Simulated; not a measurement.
# BF₃H₆OSi₂: single points with varied inputs, part 2 of 2

Gaussian basis; the settings change from run to run.

### 7 r2SCAN/x2c-TZVPPall

Set apart from the defaults: charge -1, multiplicity 2, D3(BJ) with three-body dispersion.

The input, in.yaml:

```yaml
crystal:
  periodic: [false, false, false]
  atoms:
    - {symbol: F, position_ang: [-1.295635, -1.562159, -1.140703]}
    - {symbol: B, position_ang: [-1.096880, -0.222030, -1.223732]}
    - {symbol: F, position_ang: [-0.485664, 0.204716, -2.345169]}
    - {symbol: F, position_ang: [-2.117859, 0.556505, -0.782477]}
    - {symbol: O, position_ang: [0.075029, 0.027051, 0.000615]}
    - {symbol: Si, position_ang: [-0.052609, 1.510065, 0.825924]}
    - {symbol: Si, position_ang: [1.081924, -1.309016, 0.313074]}
    - {symbol: H, position_ang: [-0.210353, 2.569940, -0.185434]}
    - {symbol: H, position_ang: [-1.182843, 1.439668, 1.772398]}
    - {symbol: H, position_ang: [1.228135, 1.644624, 1.558020]}
    - {symbol: H, position_ang: [1.527828, -1.840802, -0.986635]}
    - {symbol: H, position_ang: [0.335186, -2.296593, 1.116706]}
    - {symbol: H, position_ang: [2.214142, -0.756669, 1.092112]}
basis:
  gaussian: {orbitals: x2c-TZVPPall}
total_charge: -1
magnetization: {spin_polarized: true, initial_magnetization: 1}
hamiltonian: {xc: {name: r2SCAN}, dispersion: d3bjatm}
```

Run with:

```
$ dft run in.yaml --threads 4 --pin off --events-out ev --progress --plain --max-ram 11315MiB
```

Output:

```text
Functional definition: r2SCAN
  name "r2SCAN"
  cite "Furness, Kaplan, Ning, Perdew & Sun, J. Phys. Chem. Lett. 11, 8208 (2020) doi:10.1021/acs.jpclett.0c02405"
  cite "Furness, Kaplan, Ning, Perdew & Sun, J. Phys. Chem. Lett. 11, 9248 (2020) doi:10.1021/acs.jpclett.0c03077"
  parent r2scan
  parameter k0 = 0.174
  parameter k1 = 0.065
  parameter a1 = 4.9479
  exchange = r2scan_x(k0 = k0, k1 = k1, a1 = a1)
  correlation = r2scan_c
1747 factors; their error is unknown
mean field evaluation 1: about -26771.8558 eV, gradient 2.8e1 eV
mean field evaluation 2: about -26769.7473 eV, gradient 3.9e1 eV
mean field evaluation 4: about -26774.4639 eV, gradient 2.8e0 eV
mean field evaluation 8: about -26774.4893 eV, gradient 4.6e-2 eV
mean field evaluation 16: about -26774.4601 eV, gradient 7.8e-4 eV
mean field -26774.46006982 eV, -983.9432591850 hartree, gradient 2.5e-5 eV, S^2 0.755147; 0 other end points of the search recorded, 0 dependent functions left out
reference -26774.46008929 eV, -983.9432599007 hartree; 38, 37 occupied and 285, 286 virtual orbitals, 1747 factors
Total energy: -26774.55002192 eV, -983.9465648636 hartree
Relativity: scalar
```

Wall time 18 s (4 threads of Arm Neoverse V1, shared host); peak memory 0.77 GiB.

⟨S²⟩ 0.755.

### 8 B97M-V/STO-3G

Set apart from the defaults: atoms shaken by 0.15 Å.

The input, in.yaml:

```yaml
crystal:
  periodic: [false, false, false]
  atoms:
    - {symbol: F, position_ang: [-1.190137, -1.656398, -0.932828]}
    - {symbol: B, position_ang: [-1.114997, -0.412582, -1.114898]}
    - {symbol: F, position_ang: [-0.583191, 0.161915, -2.362322]}
    - {symbol: F, position_ang: [-2.268577, 0.337379, -0.764755]}
    - {symbol: O, position_ang: [-0.127462, 0.144822, 0.252739]}
    - {symbol: Si, position_ang: [0.091279, 1.344892, 0.871310]}
    - {symbol: Si, position_ang: [0.951208, -1.542135, 0.430266]}
    - {symbol: H, position_ang: [-0.214778, 2.297864, -0.361740]}
    - {symbol: H, position_ang: [-1.110297, 1.444817, 1.755203]}
    - {symbol: H, position_ang: [0.965851, 1.775121, 1.612005]}
    - {symbol: H, position_ang: [1.855684, -1.748599, -0.748387]}
    - {symbol: H, position_ang: [0.122710, -2.391690, 1.110700]}
    - {symbol: H, position_ang: [2.262571, -0.962537, 1.203547]}
basis:
  gaussian: {orbitals: STO-3G}
hamiltonian: {xc: {name: B97M-V}}
output: {forces: true}
```

Same command.

Output, shortened:

```text
Functional definition: B97M-V
  name "B97M-V"
  cite "Mardirossian & Head-Gordon, J. Chem. Phys. 142, 074111 (2015) doi:10.1063/1.4907719"
  cite "Becke, J. Chem. Phys. 107, 8554 (1997) doi:10.1063/1.475007"
  cite "Vydrov & Van Voorhis, J. Chem. Phys. 133, 244103 (2010) doi:10.1063/1.3521275"
  # Of w^i u^j: cxij and so on, Table III.
[...]
  gx(w, u) = cx00 + cx01*u + cx02*u^2 + (cx10 + cx11*u)*w
  gss(w, u) = css00 + css02*u^2 + css10*w + (css32*w^3 + css42*w^4)*u^2
  gos(w, u) = cos00 + cos01*u + cos03*u^3 + cos10*w + cos32*w^3*u^2
[...]
      + integral(e_c_pw_mod_opposite_spin*gos(b97_w_opposite, b97_u_opposite)) + vv10(b, c)
648 factors; integrals over basis functions are off by at most 4.7e-5 eV
[...]
mean field -26387.11323179 eV, -969.7085254407 hartree, gradient 2.3e-5 eV, S^2 0.000000; 0 other end points of the search recorded, 0 dependent functions left out
[...]
Atom 3 at    -2.268577     0.337379    -0.764755 Å, force     1.589129    -1.281997    -0.413570 eV/Å
Atom 4 at    -0.127462     0.144822     0.252739 Å, force     1.339509   -25.553613   -10.370849 eV/Å
Atom 5 at     0.091279     1.344892     0.871310 Å, force    -7.703255    19.341679     2.870544 eV/Å
Atom 6 at     0.951208    -1.542135     0.430266 Å, force     3.349145     6.642633    -0.775273 eV/Å
Atom 7 at    -0.214778     2.297864    -0.361740 Å, force     0.970470    -0.674551     2.298632 eV/Å
Atom 8 at    -1.110297     1.444817     1.755203 Å, force     0.756484     0.543886    -0.108651 eV/Å
Atom 9 at     0.965851     1.775121     1.612005 Å, force     7.403440     2.263735     4.821074 eV/Å
Atom 10 at     1.855684    -1.748599    -0.748387 Å, force    -1.903287    -0.595568     0.084043 eV/Å
Atom 11 at     0.122710    -2.391690     1.110700 Å, force    -0.965743    -1.792929     0.989571 eV/Å
Atom 12 at     2.262571    -0.962537     1.203547 Å, force    -3.071867    -1.035127    -0.376694 eV/Å
Dipole moment:     0.824269    -0.613185     0.530076 e Å
```

It took 4.5 s on 4 threads of Arm Neoverse V1, shared host.

Largest force 27.610 eV/Å, dipole 5.55 D.

### 9 RPA/def2-SVPD

The input, in.yaml:

```yaml
crystal:
  periodic: [false, false, false]
  atoms:
    - {symbol: F, position_ang: [-1.295635, -1.562159, -1.140703]}
    - {symbol: B, position_ang: [-1.096880, -0.222030, -1.223732]}
    - {symbol: F, position_ang: [-0.485664, 0.204716, -2.345169]}
    - {symbol: F, position_ang: [-2.117859, 0.556505, -0.782477]}
    - {symbol: O, position_ang: [0.075029, 0.027051, 0.000615]}
    - {symbol: Si, position_ang: [-0.052609, 1.510065, 0.825924]}
    - {symbol: Si, position_ang: [1.081924, -1.309016, 0.313074]}
    - {symbol: H, position_ang: [-0.210353, 2.569940, -0.185434]}
    - {symbol: H, position_ang: [-1.182843, 1.439668, 1.772398]}
    - {symbol: H, position_ang: [1.228135, 1.644624, 1.558020]}
    - {symbol: H, position_ang: [1.527828, -1.840802, -0.986635]}
    - {symbol: H, position_ang: [0.335186, -2.296593, 1.116706]}
    - {symbol: H, position_ang: [2.214142, -0.756669, 1.092112]}
basis:
  gaussian: {orbitals: def2-SVPD}
hamiltonian: {xc: {name: HF}}
correlation: {method: rpa}
```

The command is unchanged.

Output:

```text
Functional definition: HF
  name "HF"
  cite "Fock, Z. Phys. 61, 126 (1930) doi:10.1007/BF01340294"
  parent pbe
  exchange = exact_x
  correlation = 0
2017 factors; integrals over basis functions are off by at most 7.8e-4 eV
mean field evaluation 1: about -26635.9184 eV, gradient 4.6e1 eV
mean field evaluation 2: about -26635.9693 eV, gradient 4.6e1 eV
mean field evaluation 4: about -26640.3458 eV, gradient 3.6e0 eV
mean field evaluation 8: about -26640.3943 eV, gradient 2.8e-1 eV
mean field -26640.39451738 eV, -979.0164410057 hartree, gradient 7.4e-7 eV, S^2 0.000000; 0 other end points of the search recorded, 0 dependent functions left out
15 core orbitals not correlated: weight in the atoms' cores, before any rotation towards them, 1.000 or more for the frozen orbitals, at most 0.000 for the correlated occupied ones
reference -26640.39451738 eV, -979.0164410057 hartree; 22, 22 occupied and 171, 171 virtual orbitals, 2017 factors
Total energy: -26673.94589537 eV, -980.2494314048 hartree
```

Run time: 6 s. Hardware: 4 threads of Arm Neoverse V1, shared host; peak memory 0.7 GiB.

### 10 r2SCAN0/def2-mTZVP

This run has atoms shaken by 0.15 Å, D3(BJ) with three-body dispersion.

The input, in.yaml:

```yaml
crystal:
  periodic: [false, false, false]
  atoms:
    - {symbol: F, position_ang: [-1.219260, -1.564638, -1.334646]}
    - {symbol: B, position_ang: [-1.112789, -0.060992, -1.063398]}
    - {symbol: F, position_ang: [-0.419846, 0.100763, -2.422329]}
    - {symbol: F, position_ang: [-1.975376, 0.395938, -0.593117]}
    - {symbol: O, position_ang: [-0.074763, -0.088854, -0.288335]}
    - {symbol: Si, position_ang: [-0.090508, 1.500792, 0.855393]}
    - {symbol: Si, position_ang: [1.361288, -1.236256, 0.255825]}
    - {symbol: H, position_ang: [-0.353143, 2.454515, -0.081325]}
    - {symbol: H, position_ang: [-1.156762, 1.272415, 1.616641]}
    - {symbol: H, position_ang: [1.328963, 1.759025, 1.696861]}
    - {symbol: H, position_ang: [1.663975, -1.972439, -0.927341]}
    - {symbol: H, position_ang: [0.300318, -2.423618, 1.175184]}
    - {symbol: H, position_ang: [2.162467, -0.790542, 0.943054]}
basis:
  gaussian: {orbitals: def2-mTZVP}
hamiltonian: {xc: {name: r2SCAN0}, dispersion: d3bjatm}
output: {forces: true}
```

Launched as before.

Output, shortened:

```text
Functional definition: r2SCAN0
  name "r2SCAN0"
  cite "Bursch, Neugebauer, Ehlert & Grimme, J. Chem. Phys. 156, 134105 (2022) doi:10.1063/5.0086040"
  cite "Furness, Kaplan, Ning, Perdew & Sun, J. Phys. Chem. Lett. 11, 8208 (2020) doi:10.1021/acs.jpclett.0c02405"
  cite "Furness, Kaplan, Ning, Perdew & Sun, J. Phys. Chem. Lett. 11, 9248 (2020) doi:10.1021/acs.jpclett.0c03077"
  parent r2scan
[...]
1405 factors; integrals over basis functions are off by at most 1.2e-3 eV
[...]
mean field -26720.95305072 eV, -981.9769125016 hartree, gradient 3.0e-5 eV, S^2 0.000000; 0 other end points of the search recorded, 0 dependent functions left out
[...]
reference -26720.95306363 eV, -981.9769129758 hartree; 37, 37 occupied and 125, 125 virtual orbitals, 1405 factors
Total energy: -26721.06296124 eV, -981.9809516386 hartree
[...]
Atom 3 at    -1.975376     0.395938    -0.593117 Å, force   -20.831292    11.500996     8.559234 eV/Å
Atom 4 at    -0.074763    -0.088854    -0.288335 Å, force    11.352440     2.452204     9.933621 eV/Å
Atom 5 at    -0.090508     1.500792     0.855393 Å, force     4.463641    -2.410576    -0.939673 eV/Å
Atom 6 at     1.361288    -1.236256     0.255825 Å, force   -15.013773    -7.512268    -7.421076 eV/Å
Atom 7 at    -0.353143     2.454515    -0.081325 Å, force    -0.206443     1.998821    -1.708408 eV/Å
Atom 8 at    -1.156762     1.272415     1.616641 Å, force    -2.668502    -0.638557     2.477462 eV/Å
Atom 9 at     1.328963     1.759025     1.696861 Å, force    -2.029777    -0.711456    -1.396688 eV/Å
Atom 10 at     1.663975    -1.972439    -0.927341 Å, force     0.661054    -0.050760    -0.741968 eV/Å
Atom 11 at     0.300318    -2.423618     1.175184 Å, force     2.095398     2.180979    -1.283618 eV/Å
Atom 12 at     2.162467    -0.790542     0.943054 Å, force     9.292661     6.044653     7.768722 eV/Å
Dipole moment:     0.985451     0.800645     1.470416 e Å
```

Wall time 6 s (4 threads of Arm Neoverse V1, shared host); peak memory 0.48 GiB.

Largest force 28.021 eV/Å, dipole 9.33 D.

### 11 All runs side by side

```tsv
level	charge	multiplicity	geometry	functions	energy (eV)	time
rPW86-PBE/6-31G*	0	1	relaxed	125	-26804.689	4 s
revPBE0/def2-TZVPD	0	1	relaxed	337	-26731.312	12 s
wPBEh/pcseg-2	0	1	shaken	302	-26721.821	33 s
revPBE0/cc-pVTZ	0	1	relaxed	302	-26730.038	4.9 s
SPW92/cc-pVTZ-DK	0	1	relaxed	302	-26641.832	2.3 s
r2SCAN/x2c-TZVPPall	-1	2	relaxed	323	-26774.550	18 s
B97M-V/STO-3G	0	1	shaken	49	-26387.113	4.5 s
RPA/def2-SVPD	0	1	relaxed	208	-26673.946	6 s
r2SCAN0/def2-mTZVP	0	1	shaken	162	-26721.063	6 s
```

### 12 What came out

What follows sums up all 2 parts.

| quantity | value |
| --- | --- |
| runs | 9 |
| quickest | SPW92/cc-pVTZ-DK, 2.3 s |
| slowest | wPBEh/pcseg-2, 33 s |
| spread of total energies, same state and geometry | 162.9 eV |
| dipole, same state and geometry | 4.11 to 4.29 D |

In words: Run time spans a factor of 14, from SPW92/cc-pVTZ-DK to wPBEh/pcseg-2. The jobs differ in tasks and options as well as level. The totals spread over 163 eV; they can't be compared across methods or bases. Some of these runs are scalar-relativistic and others not, which shifts the totals of all-electron atoms past neon by several eV an atom and more; core potentials, where a basis has them, take the core out of the total altogether. At the PBE0-D4/def2-TZVP geometry and in the same state, the sound runs without point charges leave forces up to 0.90 eV/Å (rPW86-PBE/6-31G*), against 28.0 eV/Å where the atoms were moved.
